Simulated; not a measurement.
CeC, 2 atoms in the cell. The structure is cubic, space group Fm-3m (No. 225). The conventional cell has a = 5.192 Å, b = 5.192 Å, c = 5.192 Å, α = 90.00°, β = 90.00°, γ = 90.00°. Ce (site symmetry m-3m) is surrounded by 6 C at 2.60 Å. C (site symmetry m-3m) has 6 Ce at 2.60 Å as nearest neighbours. The cell comes from a database or a generator and needn't be the stable form of this composition.

```yaml
Program: an electronic-structure code
Task: single point
Functional: PBE
Potentials_or_basis: built-in PAW
Cutoff: "420 eV (not typed: the program's choice for these potentials)"
k_mesh: 7 × 7 × 7
Occupations: fermi-dirac, width 0.05 eV
Spin: collinear spin, ferromagnetic start
Starting_moments: "[0.2, 0.0] μB"
Fixed_moment: 0.2 μB
```

Potentials or basis: built-in PAW.

Run with:

```console
$ dft run input.yaml --threads 2 --pin off --max-ram 5632MiB --backend cpu --events-out ev --progress --plain --runs-dir out
```

Hardware: 2 threads of Arm Neoverse V2 (shared host).

Question: Estimate the wall time of this run.

Answer: Run time: 2.5 s on 2 threads of Arm Neoverse V2, on a shared host, peak memory 0.29 GiB. 
